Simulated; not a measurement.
**C2H4BBr: a spread of methods and bases**

Aim: run C2H4BBr under a spread of inputs, and see what each costs and gives.

Computed with an electronic-structure code, Gaussian basis. Level: the settings change from run to run.

### 1 The relaxed structure

An earlier PBE0-D4 in a triple-zeta def2 set relaxation fixed the geometry.

SMILES `C=CBBr`, 8 atoms, charge 0, spin multiplicity 1.

Atoms are counted from 1 here; the program's logs count them from 0.

Bond lengths: C1–C2 1.338 Å, C1–H5 1.086 Å, C1–H6 1.086 Å, C2–B3 1.528 Å, C2–H7 1.088 Å, B3–Br4 1.910 Å, B3–H8 1.192 Å. Angles: C2–C1–H5 122.6°, C2–C1–H6 120.9°, H5–C1–H6 116.5°, C1–C2–B3 119.8°, C1–C2–H7 118.8°, B3–C2–H7 121.3°, C2–B3–Br4 120.8°, C2–B3–H8 122.5°, Br4–B3–H8 116.6°.

### 2 wB97X-V/x2c-TZVPPall

The input, in.yaml:

```yaml
crystal:
  periodic: [false, false, false]
  atoms:
    - {symbol: C, position_ang: [0.233387, 1.032065, -0.787738]}
    - {symbol: C, position_ang: [-0.440475, 0.260354, 0.072500]}
    - {symbol: B, position_ang: [0.176045, -1.049025, 0.562597]}
    - {symbol: Br, position_ang: [-0.760179, -2.173077, 1.791252]}
    - {symbol: H, position_ang: [-0.161009, 1.971211, -1.165179]}
    - {symbol: H, position_ang: [1.216672, 0.741298, -1.145824]}
    - {symbol: H, position_ang: [-1.422508, 0.584059, 0.409387]}
    - {symbol: H, position_ang: [1.250268, -1.423884, 0.207305]}
basis:
  gaussian: {orbitals: x2c-TZVPPall}
hamiltonian: {xc: {name: wB97X-V}}
output: {forces: true}
```

Command:

```sh
$ dft run in.yaml --threads 2 --pin off --events-out ev --progress --plain --max-ram 4352MiB
```

The log of the run:

```text
Functional definition: wB97X-V
  name "wB97X-V"
  cite "Mardirossian & Head-Gordon, Phys. Chem. Chem. Phys. 16, 9904 (2014) doi:10.1039/C3CP54374A"
  cite "Becke, J. Chem. Phys. 107, 8554 (1997) doi:10.1063/1.475007"
  cite "Vydrov & Van Voorhis, J. Chem. Phys. 133, 244103 (2010) doi:10.1063/1.3521275"
  parameter omega = 0.3/bohr
  parameter cx = 0.167
  parameter cx1 = 0.603
  parameter cx2 = 1.194
  parameter css0 = 0.556
  parameter css1 = -0.257
  parameter cos0 = 1.219
  parameter cos1 = -1.850
  parameter b = 6.0
  parameter c = 0.01
  exchange = spin_sum(e_x_unif_sr(omega)*poly(b97_u_x, 1 - cx, cx1, cx2)) + cx*exact_x_sr(omega) + exact_x_lr(omega)
  correlation = spin_sum(e_c_pw_same_spin*poly(b97_u_same, css0, css1))
      + integral(e_c_pw_opposite_spin*poly(b97_u_opposite, cos0, cos1)) + vv10(b, c)
1173 factors; their error is unknown
260 factors; integrals over basis functions are off by at most 2.5e-5 eV
mean field evaluation 1: about -73728.6145 eV, gradient 3.3e1 eV
mean field evaluation 2: about -73730.0349 eV, gradient 2.3e1 eV
mean field evaluation 4: about -73731.2054 eV, gradient 1.2e0 eV
mean field evaluation 8: about -73731.3776 eV, gradient 4.5e-1 eV
mean field evaluation 16: about -73731.3779 eV, gradient 4.6e-5 eV
mean field -73731.37785436 eV, -2709.5781592247 hartree, gradient 4.6e-5 eV, S^2 0.000000; 0 other end points of the search recorded, 0 dependent functions left out
the calculation of the forces begins
reference -73731.37785251 eV, -2709.5781591569 hartree; 28, 28 occupied and 169, 169 virtual orbitals, 1173 factors
Total energy: -73731.37785251 eV, -2709.5781591569 hartree
Relativity: scalar
Atom 0 at     0.233387     1.032065    -0.787738 Å, force     0.008629    -0.014803     0.003022 eV/Å
Atom 1 at    -0.440475     0.260354     0.072500 Å, force    -0.105238     0.207278    -0.069136 eV/Å
Atom 2 at     0.176045    -1.049025     0.562597 Å, force     0.095757    -0.209716     0.076737 eV/Å
Atom 3 at    -0.760179    -2.173077     1.791252 Å, force     0.001440     0.002174    -0.001486 eV/Å
Atom 4 at    -0.161009     1.971211    -1.165179 Å, force    -0.011912     0.013140    -0.001444 eV/Å
Atom 5 at     1.216672     0.741298    -1.145824 Å, force     0.017489    -0.007738    -0.004603 eV/Å
Atom 6 at    -1.422508     0.584059     0.409387 Å, force    -0.014935     0.007867     0.001870 eV/Å
Atom 7 at     1.250268    -1.423884     0.207305 Å, force     0.008770     0.001798    -0.004959 eV/Å
Dipole moment:     0.070903     0.342731    -0.256144 e Å
```

Run time: 12 s. Hardware: 2 threads of Intel Xeon Platinum 8259CL at 2.50GHz, shared host; peak memory 0.6 GiB.

Largest force 0.243 eV/Å, dipole 2.08 D.

### 3 wB97X-V/def2-SVP

Set apart from the defaults: charge +1, multiplicity 2, restricted open-shell orbitals, a grid of angular degree 11.

Edit in.yaml of step 2 so:

```diff
@@ -12,4 +12,5 @@
 basis:
-  gaussian: {orbitals: x2c-TZVPPall}
+  gaussian: {orbitals: def2-SVP, final_grid: {core_spheres: 5, valence_spheres: 4, degree: 11}}
+total_charge: 1
+magnetization: {spin_polarized: false, initial_magnetization: 1}
 hamiltonian: {xc: {name: wB97X-V}}
-output: {forces: true}
```

Same command.

The log of the run:

```text
Functional definition: wB97X-V
  name "wB97X-V"
  cite "Mardirossian & Head-Gordon, Phys. Chem. Chem. Phys. 16, 9904 (2014) doi:10.1039/C3CP54374A"
  cite "Becke, J. Chem. Phys. 107, 8554 (1997) doi:10.1063/1.475007"
  cite "Vydrov & Van Voorhis, J. Chem. Phys. 133, 244103 (2010) doi:10.1063/1.3521275"
  parameter omega = 0.3/bohr
  parameter cx = 0.167
  parameter cx1 = 0.603
  parameter cx2 = 1.194
  parameter css0 = 0.556
  parameter css1 = -0.257
  parameter cos0 = 1.219
  parameter cos1 = -1.850
  parameter b = 6.0
  parameter c = 0.01
  exchange = spin_sum(e_x_unif_sr(omega)*poly(b97_u_x, 1 - cx, cx1, cx2)) + cx*exact_x_sr(omega) + exact_x_lr(omega)
  correlation = spin_sum(e_c_pw_same_spin*poly(b97_u_same, css0, css1))
      + integral(e_c_pw_opposite_spin*poly(b97_u_opposite, cos0, cos1)) + vv10(b, c)
944 factors; integrals over basis functions are off by at most 1.3e-3 eV
236 factors; integrals over basis functions are off by at most 1.0e-5 eV
mean field evaluation 1: about -72828.8467 eV, gradient 4.2e1 eV
mean field evaluation 2: about -72828.9105 eV, gradient 4.2e1 eV
mean field evaluation 4: about -72832.9106 eV, gradient 1.6e1 eV
mean field evaluation 8: about -72833.7978 eV, gradient 5.2e-1 eV
mean field evaluation 16: about -72833.8010 eV, gradient 2.1e-3 eV
mean field evaluation 32: about -72833.8010 eV, gradient 2.8e-5 eV
mean field -72833.80104877 eV, -2676.5928200188 hartree, gradient 9.3e-6 eV, S^2 0.750000; 5 other end points of the search recorded, 0 dependent functions left out
reference -72833.80104771 eV, -2676.5928199799 hartree; 28, 27 occupied and 66, 67 virtual orbitals, 944 factors
Total energy: -72833.80104771 eV, -2676.5928199799 hartree
```

Run time: 19 s. Hardware: 2 threads of Intel Xeon Platinum 8259CL at 2.50GHz, shared host; peak memory 0.32 GiB.

### 4 wB97X/def2-TZVP

Edit in.yaml of step 3 so:

```diff
@@ -12,5 +12,3 @@
 basis:
-  gaussian: {orbitals: def2-SVP, final_grid: {core_spheres: 5, valence_spheres: 4, degree: 11}}
-total_charge: 1
-magnetization: {spin_polarized: false, initial_magnetization: 1}
-hamiltonian: {xc: {name: wB97X-V}}
+  gaussian: {orbitals: def2-TZVP}
+hamiltonian: {xc: {name: wB97X}}
```

The command is unchanged.

The log of the run:

```text
Functional definition: wB97X
  name "wB97X"
  cite "Chai & Head-Gordon, J. Chem. Phys. 128, 084106 (2008) doi:10.1063/1.2834918"
  cite "Becke, J. Chem. Phys. 107, 8554 (1997) doi:10.1063/1.475007"
  parameter omega = 0.3/bohr
  parameter cx = 0.157706
  parameter cx1 = 0.726479
  parameter cx2 = 1.04760
  parameter cx3 = -5.70635
  parameter cx4 = 13.2794
  parameter css1 = -4.33879
  parameter css2 = 18.2308
  parameter css3 = -31.7430
  parameter css4 = 17.2901
  parameter cos1 = 2.37031
  parameter cos2 = -11.3995
  parameter cos3 = 6.58405
  parameter cos4 = -3.78132
  # The coefficients of nought are those of the uniform gas.
  exchange = spin_sum(e_x_unif_sr(omega)*poly(b97_u_x, 1 - cx, cx1, cx2, cx3, cx4)) + cx*exact_x_sr(omega)
      + exact_x_lr(omega)
  correlation = spin_sum(e_c_pw_same_spin*poly(b97_u_same, 1, css1, css2, css3, css4))
      + integral(e_c_pw_opposite_spin*poly(b97_u_opposite, 1, cos1, cos2, cos3, cos4))
1113 factors; their error is unknown
259 factors; integrals over basis functions are off by at most 2.6e-5 eV
mean field evaluation 1: about -72860.1426 eV, gradient 3.3e1 eV
mean field evaluation 2: about -72861.5796 eV, gradient 2.3e1 eV
mean field evaluation 4: about -72862.7702 eV, gradient 1.1e0 eV
mean field evaluation 8: about -72863.0311 eV, gradient 4.6e-1 eV
mean field evaluation 16: about -72863.0314 eV, gradient 4.2e-5 eV
mean field -72863.03139081 eV, -2677.6670152757 hartree, gradient 4.1e-5 eV, S^2 0.000000; 0 other end points of the search recorded, 0 dependent functions left out
reference -72863.03135984 eV, -2677.6670141375 hartree; 28, 28 occupied and 137, 137 virtual orbitals, 1113 factors
Total energy: -72863.03135984 eV, -2677.6670141375 hartree
```

Wall time 9 s (2 threads of Intel Xeon Platinum 8259CL at 2.50GHz, shared host); peak memory 0.47 GiB.

### 5 CAM-B3LYP/cc-pVTZ-DK

Options: finite nuclei, D4 dispersion, high accuracy.

Edit in.yaml of step 4 so:

```diff
@@ -12,3 +12,5 @@
 basis:
-  gaussian: {orbitals: def2-TZVP}
-hamiltonian: {xc: {name: wB97X}}
+  gaussian: {orbitals: cc-pVTZ-DK, nuclear_model: gaussian}
+hamiltonian: {xc: {name: CAM-B3LYP}, dispersion: d4}
+accuracy: high
+output: {forces: true}
```

Launched as before.

The log of the run:

```text
Functional definition: CAM-B3LYP
  name "CAM-B3LYP"
  cite "Yanai, Tew & Handy, Chem. Phys. Lett. 393, 51 (2004) doi:10.1016/j.cplett.2004.06.011"
  cite "Iikura, Tsuneda, Yanai & Hirao, J. Chem. Phys. 115, 3540 (2001) doi:10.1063/1.1383587"
  cite "Becke, Phys. Rev. A 38, 3098 (1988) doi:10.1103/PhysRevA.38.3098"
  cite "Lee, Yang & Parr, Phys. Rev. B 37, 785 (1988) doi:10.1103/PhysRevB.37.785"
  cite "Vosko, Wilk & Nusair, Can. J. Phys. 58, 1200 (1980) doi:10.1139/p80-159"
  parameter alpha = 0.19
  parameter beta = 0.46
  parameter omega = 0.33/bohr
  parameter ac = 0.81
  # Exact exchange under (alpha + beta erf(omega r))/r, Becke's under what is left of 1/r.
  exchange = (1 - alpha - beta)*b88_x + beta*b88_x_sr(omega) + alpha*exact_x + beta*exact_x_lr(omega)
  correlation = (1 - ac)*vwn5_c + ac*lyp_c
3214 factors; integrals over basis functions are off by at most 7.6e-9 eV
501 factors; integrals over basis functions are off by at most 1.9e-9 eV
mean field evaluation 1: about -73736.2279 eV, gradient 4.0e1 eV
mean field evaluation 2: about -73736.9180 eV, gradient 3.5e1 eV
mean field evaluation 4: about -73739.9268 eV, gradient 1.3e0 eV
mean field evaluation 8: about -73740.0113 eV, gradient 1.7e-1 eV
mean field evaluation 16: about -73740.0114 eV, gradient 1.8e-5 eV
mean field -73740.01138184 eV, -2709.8954355078 hartree, gradient 2.3e-8 eV, S^2 0.000000; 0 other end points of the search recorded, 0 dependent functions left out
the calculation of the forces begins
reference -73740.01140074 eV, -2709.8954362024 hartree; 28, 28 occupied and 161, 161 virtual orbitals, 3214 factors
Total energy: -73740.13927523 eV, -2709.9001355032 hartree
Relativity: scalar
Atom 0 at     0.233387     1.032065    -0.787738 Å, force    -0.094025    -0.112278     0.121313 eV/Å
Atom 1 at    -0.440475     0.260354     0.072500 Å, force     0.101878     0.157394    -0.151506 eV/Å
Atom 2 at     0.176045    -1.049025     0.562597 Å, force     0.095639    -0.010221    -0.049739 eV/Å
Atom 3 at    -0.760179    -2.173077     1.791252 Å, force     0.014573     0.005931    -0.011117 eV/Å
Atom 4 at    -0.161009     1.971211    -1.165179 Å, force     0.037124    -0.099234     0.042693 eV/Å
Atom 5 at     1.216672     0.741298    -1.145824 Å, force    -0.105977     0.032396     0.038065 eV/Å
Atom 6 at    -1.422508     0.584059     0.409387 Å, force     0.107602    -0.034482    -0.038923 eV/Å
Atom 7 at     1.250268    -1.423884     0.207305 Å, force    -0.156815     0.060496     0.049214 eV/Å
Dipole moment:     0.068200     0.348293    -0.258181 e Å
```

It took 25 s on 2 threads of Intel Xeon Platinum 8259CL at 2.50GHz, shared host; peak memory 1.1 GiB.

Largest force 0.241 eV/Å, dipole 2.11 D.

### 6 B97/def2-TZVPD

Options: multiplicity 3, atoms shaken by 0.15 Å, a point charge of 2.00 e beside it.

The input, in.yaml:

```yaml
crystal:
  periodic: [false, false, false]
  atoms:
    - {symbol: C, position_ang: [0.243031, 1.009410, -0.924283]}
    - {symbol: C, position_ang: [-0.463518, 0.383179, 0.236794]}
    - {symbol: B, position_ang: [0.300600, -1.249513, 0.476138]}
    - {symbol: Br, position_ang: [-0.672720, -2.065196, 1.729162]}
    - {symbol: H, position_ang: [-0.122063, 2.030231, -0.936874]}
    - {symbol: H, position_ang: [1.678246, 0.673029, -0.999715]}
    - {symbol: H, position_ang: [-1.492509, 0.747141, 0.438985]}
    - {symbol: H, position_ang: [1.578238, -1.590956, 0.017169]}
basis:
  gaussian: {orbitals: def2-TZVPD, point_charges: [{charge: 2.00, position_ang: [4.856, 0.312, 0.209]}]}
magnetization: {spin_polarized: true, initial_magnetization: 2}
hamiltonian: {xc: {name: B97}}
```

Same command.

The log of the run:

```text
Functional definition: B97
  name "B97"
  cite "Becke, J. Chem. Phys. 107, 8554 (1997) doi:10.1063/1.475007"
  parameter cx = 0.1943
  parameter cx0 = 0.8094
  parameter cx1 = 0.5073
  parameter cx2 = 0.7481
  parameter css0 = 0.1737
  parameter css1 = 2.3487
  parameter css2 = -2.4868
  parameter cos0 = 0.9454
  parameter cos1 = 0.7471
  parameter cos2 = -4.5961
  exchange = spin_sum(e_x_unif_s*poly(b97_u_x, cx0, cx1, cx2)) + cx*exact_x
  correlation = spin_sum(e_c_pw_same_spin*poly(b97_u_same, css0, css1, css2))
      + integral(e_c_pw_opposite_spin*poly(b97_u_opposite, cos0, cos1, cos2))
1173 factors; their error is unknown
mean field evaluation 1: about -72839.9341 eV, gradient 4.5e1 eV
mean field evaluation 2: about -72725.1907 eV, gradient 1.2e2 eV
mean field evaluation 4: about -72852.1990 eV, gradient 1.8e1 eV
mean field evaluation 8: about -72854.2912 eV, gradient 2.2e-1 eV
mean field evaluation 16: about -72854.2444 eV, gradient 7.1e-2 eV
mean field evaluation 32: about -72854.2408 eV, gradient 9.0e-4 eV
mean field evaluation 64: about -72854.0060 eV, gradient 2.2e-1 eV
a density is far from that of the atoms, so the factors are made again for it
1496 factors; integrals over basis functions are off by at most 1.1e-3 eV
mean field -72854.24008685 eV, -2677.3439408143 hartree, gradient 1.7e-5 eV, S^2 2.015930; 0 other end points of the search recorded, 0 dependent functions left out
reference -72854.24016168 eV, -2677.3439435642 hartree; 29, 27 occupied and 175, 177 virtual orbitals, 1496 factors
Total energy: -72854.24016168 eV, -2677.3439435642 hartree
```

Wall time 58 s (2 threads of Intel Xeon Platinum 8259CL at 2.50GHz, shared host); peak memory 0.82 GiB.

⟨S²⟩ 2.016.

### 7 PBE0/def2-TZVPP

Options: finite nuclei.

The input, in.yaml:

```yaml
crystal:
  periodic: [false, false, false]
  atoms:
    - {symbol: C, position_ang: [0.233387, 1.032065, -0.787738]}
    - {symbol: C, position_ang: [-0.440475, 0.260354, 0.072500]}
    - {symbol: B, position_ang: [0.176045, -1.049025, 0.562597]}
    - {symbol: Br, position_ang: [-0.760179, -2.173077, 1.791252]}
    - {symbol: H, position_ang: [-0.161009, 1.971211, -1.165179]}
    - {symbol: H, position_ang: [1.216672, 0.741298, -1.145824]}
    - {symbol: H, position_ang: [-1.422508, 0.584059, 0.409387]}
    - {symbol: H, position_ang: [1.250268, -1.423884, 0.207305]}
basis:
  gaussian: {orbitals: def2-TZVPP, nuclear_model: gaussian}
hamiltonian: {xc: {name: PBE0}}
output: {forces: true}
```

The command is unchanged.

The log of the run:

```text
Functional definition: PBE0
  name "PBE0"
  cite "Adamo & Barone, J. Chem. Phys. 110, 6158 (1999) doi:10.1063/1.478522"
  cite "Perdew, Burke & Ernzerhof, Phys. Rev. Lett. 77, 3865 (1996) doi:10.1103/PhysRevLett.77.3865"
  parent pbe
  parameter a = 0.25
  parameter kappa = 0.804
  parameter beta = 0.06672455060314922
  exchange = (1 - a)*pbe_x(kappa = kappa, mu = beta*pi^2/3) + a*exact_x
  correlation = pbe_c(beta = beta)
1178 factors; their error is unknown
mean field evaluation 1: about -72843.9757 eV, gradient 5.1e1 eV
mean field evaluation 2: about -72839.9410 eV, gradient 6.2e1 eV
mean field evaluation 4: about -72850.4747 eV, gradient 2.5e0 eV
mean field evaluation 8: about -72850.9188 eV, gradient 5.6e-1 eV
mean field evaluation 16: about -72850.9192 eV, gradient 5.2e-5 eV
mean field -72850.91917473 eV, -2677.2218995449 hartree, gradient 5.3e-5 eV, S^2 0.000000; 0 other end points of the search recorded, 0 dependent functions left out
the calculation of the forces begins
reference -72850.91920292 eV, -2677.2219005807 hartree; 28, 28 occupied and 169, 169 virtual orbitals, 1178 factors
Total energy: -72850.91920292 eV, -2677.2219005807 hartree
Atom 0 at     0.233387     1.032065    -0.787738 Å, force     0.017696     0.020952    -0.024586 eV/Å
Atom 1 at    -0.440475     0.260354     0.072500 Å, force    -0.024550     0.013483     0.009140 eV/Å
Atom 2 at     0.176045    -1.049025     0.562597 Å, force     0.013264    -0.009569    -0.004546 eV/Å
Atom 3 at    -0.760179    -2.173077     1.791252 Å, force    -0.001900    -0.012911     0.009887 eV/Å
Atom 4 at    -0.161009     1.971211    -1.165179 Å, force     0.008247    -0.016937     0.006480 eV/Å
Atom 5 at     1.216672     0.741298    -1.145824 Å, force    -0.020224     0.005400     0.007863 eV/Å
Atom 6 at    -1.422508     0.584059     0.409387 Å, force     0.019219    -0.005782    -0.008302 eV/Å
Atom 7 at     1.250268    -1.423884     0.207305 Å, force    -0.011751     0.005364     0.004065 eV/Å
Dipole moment:     0.060878     0.346017    -0.252707 e Å
```

It took 4.9 s on 2 threads of Intel Xeon Platinum 8259CL at 2.50GHz, shared host; peak memory 0.46 GiB.

Largest force 0.037 eV/Å, dipole 2.08 D.

### 8 HF/def2-TZVP

Set apart from the defaults: multiplicity 3, restricted open-shell orbitals, density fitting with def2-universal-jkfit, finite nuclei, high accuracy.

Edit in.yaml of step 7 so:

```diff
@@ -12,4 +12,6 @@
 basis:
-  gaussian: {orbitals: def2-TZVPP, nuclear_model: gaussian}
-hamiltonian: {xc: {name: PBE0}}
+  gaussian: {orbitals: def2-TZVP, fitting: {mean_field: def2-universal-jkfit}, nuclear_model: gaussian}
+magnetization: {spin_polarized: false, initial_magnetization: 2}
+hamiltonian: {xc: {name: HF}}
+accuracy: high
 output: {forces: true}
```

The command is unchanged.

The log of the run:

```text
Functional definition: HF
  name "HF"
  cite "Fock, Z. Phys. 61, 126 (1930) doi:10.1007/BF01340294"
  parent pbe
  exchange = exact_x
  correlation = 0
563 factors; integrals over basis functions are off by at most 3.8e-1 eV
mean field evaluation 1: about -72785.9283 eV, gradient 3.6e1 eV
mean field evaluation 2: about -72785.9075 eV, gradient 4.4e1 eV
mean field evaluation 4: about -72790.7614 eV, gradient 2.2e1 eV
mean field evaluation 8: about -72792.7487 eV, gradient 5.1e0 eV
mean field evaluation 16: about -72624.8121 eV, gradient 2.2e2 eV
mean field evaluation 32: about -72791.5902 eV, gradient 1.8e1 eV
mean field evaluation 64: about -72777.4258 eV, gradient 1.0e1 eV
mean field -72792.92750045 eV, -2675.0907448232 hartree, gradient 1.8e-8 eV, S^2 2.000000; 1 other end points of the search recorded, 0 dependent functions left out
the calculation of the forces begins
reference -72792.92750045 eV, -2675.0907448232 hartree; 29, 27 occupied and 136, 138 virtual orbitals, 563 factors
Total energy: -72792.92750045 eV, -2675.0907448232 hartree
Atom 0 at     0.233387     1.032065    -0.787738 Å, force     4.227456     5.784021    -5.995393 eV/Å
Atom 1 at    -0.440475     0.260354     0.072500 Å, force    -3.643160    -5.494109     5.492658 eV/Å
Atom 2 at     0.176045    -1.049025     0.562597 Å, force    -0.217363     0.447256    -0.166942 eV/Å
Atom 3 at    -0.760179    -2.173077     1.791252 Å, force    -0.354084    -0.442170     0.475923 eV/Å
Atom 4 at    -0.161009     1.971211    -1.165179 Å, force     0.242699    -0.439054     0.144291 eV/Å
Atom 5 at     1.216672     0.741298    -1.145824 Å, force    -0.481186     0.220364     0.125802 eV/Å
Atom 6 at    -1.422508     0.584059     0.409387 Å, force     0.388968    -0.211476    -0.081775 eV/Å
Atom 7 at     1.250268    -1.423884     0.207305 Å, force    -0.163330     0.135168     0.005435 eV/Å
Dipole moment:     0.036953     0.537212    -0.360732 e Å
```

It took 9 s on 2 threads of Intel Xeon Platinum 8259CL at 2.50GHz, shared host; peak memory 0.28 GiB.

Largest force 9.342 eV/Å, dipole 3.11 D.

(Part 1 of 2 ends here.)
